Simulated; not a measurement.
# TiH₂ (singlet): inputs that go wrong at scale of all distances = 2.371

2 inputs are run for TiH₂ (singlet) as typed; the log has to tell whether the result can be used and what must change.

The runs use an electronic-structure code, Gaussian basis; the settings change from run to run.

15 further runs of the same task are left out: 4 for a known fault of the program, 10 that didn't finish, 1 set aside as unsound or not needed.

**1. The geometry**

The geometry derives from a PBE0/def2-TZVP stationary point (not a proven minimum). All distances are scaled together.

3 atoms, charge 0, spin multiplicity 1.

Atoms are counted from 1 here; the program's logs count them from 0.

No contacts short enough for the rule that draws bonds.

**2. Try 1**

The input, in.yaml:

```yaml
crystal:
  periodic: [false, false, false]
  atoms:
    - {symbol: Ti, position_ang: [0.000000, 0.000000, 0.000000]}
    - {symbol: H, position_ang: [0.000000, 0.000000, -4.380185]}
    - {symbol: H, position_ang: [0.000000, 0.000000, 4.380185]}
basis:
  gaussian: {orbitals: def2-SVPD, fitting: {mean_field: def2-universal-jkfit}}
correlation: {method: fic_mrcisd_q, electrons: outside_noble_gas, active_space: {window: {electrons: 2, orbitals: 2}, states: [{multiplicity: 1, irrep: T2g, weights: [1]}]}}
scf: {lower_state_search: full}
```

Command:

```console
dft run in.yaml --threads 1 --pin off --events-out ev --progress --plain --max-ram 2393MiB
```

What it wrote:

```text
Functional definition: HF
  name "HF"
  cite "Fock, Z. Phys. 61, 126 (1930) doi:10.1007/BF01340294"
  parent pbe
  exchange = exact_x
  correlation = 0
300 factors; integrals over basis functions are off by at most 6.6e-1 eV
mean field evaluation 1: about -23079.9967 eV, gradient 3.0e1 eV
mean field evaluation 2: about -22976.9080 eV, gradient 1.4e2 eV
mean field evaluation 4: about -22994.2223 eV, gradient 1.4e2 eV
mean field evaluation 8: about -23102.8495 eV, gradient 2.5e0 eV
mean field evaluation 16: about -23103.1867 eV, gradient 1.6e-3 eV
mean field evaluation 32: about -23103.1517 eV, gradient 1.7e0 eV
mean field evaluation 64: about -23103.1286 eV, gradient 4.5e0 eV
mean field evaluation 96: about -23100.3115 eV, gradient 7.3e0 eV
mean field evaluation 128: about -23090.5580 eV, gradient 2.5e1 eV
mean field evaluation 160: about -23083.1438 eV, gradient 1.8e1 eV
mean field -23103.18674240 eV, -849.0264528808 hartree, gradient 6.9e-7 eV, S^2 0.000000; 18 other end points of the search recorded, 0 dependent functions left out; unrestricted orbitals would lower it
reference -23103.18674240 eV, -849.0264528808 hartree; 12, 12 occupied and 38, 38 virtual orbitals, 300 factors
Error: the irrep T2g is not accepted for these orbitals, which take Ag, B3u, B2u, B1g, B1u, B2g, B3g, Au, or 1 to 8
```

Wall time 1.5 s (1 thread of Arm Neoverse V1, shared host).

Diagnosis: The run stopped with an error. The symmetry label isn't in the molecule's group. Fix: name an irrep that the log lists.

**3. Try 2**

The input, in.yaml:

```yaml
crystal:
  periodic: [false, false, false]
  atoms:
    - {symbol: Ti, position_ang: [0.000000, 0.000000, 0.000000]}
    - {symbol: H, position_ang: [0.000000, 0.000000, -4.380185]}
    - {symbol: H, position_ang: [0.000000, 0.000000, 4.380185]}
basis:
  gaussian: {orbitals: def2-SVP, point_charges: [{charge: 0.50, position_ang: [4.790, 0.048, 0.842]}]}
correlation: {method: sc_nevpt2, electrons: valence, active_space: {window: {electrons: 2, orbitals: 2}}}
magnetization: {spin_polarized: true, initial_magnetization: 0}
```

Same command.

What it wrote:

```text
Error: invalid value for `correlation.active_space`: it starts from restricted Hartree–Fock orbitals; set hamiltonian.xc: hf without magnetization.spin_polarized
```

Wall time 0.03 s (1 thread of Arm Neoverse V1, shared host).

**Diagnosis.** The run was refused. An active space is asked on unrestricted orbitals. Cure: drop spin_polarized: true.

**4. Summary**

```
try                    level                ended                                              cause    time
  1  MRCISD+Q(2,2)/def2-SVPD  stopped by an error   the symmetry label isn't in the molecule's group   1.5 s
  2     NEVPT2(2,2)/def2-SVP              refused  an active space is asked on unrestricted orbitals  0.03 s
```

1 stopped by an error, 1 refused.
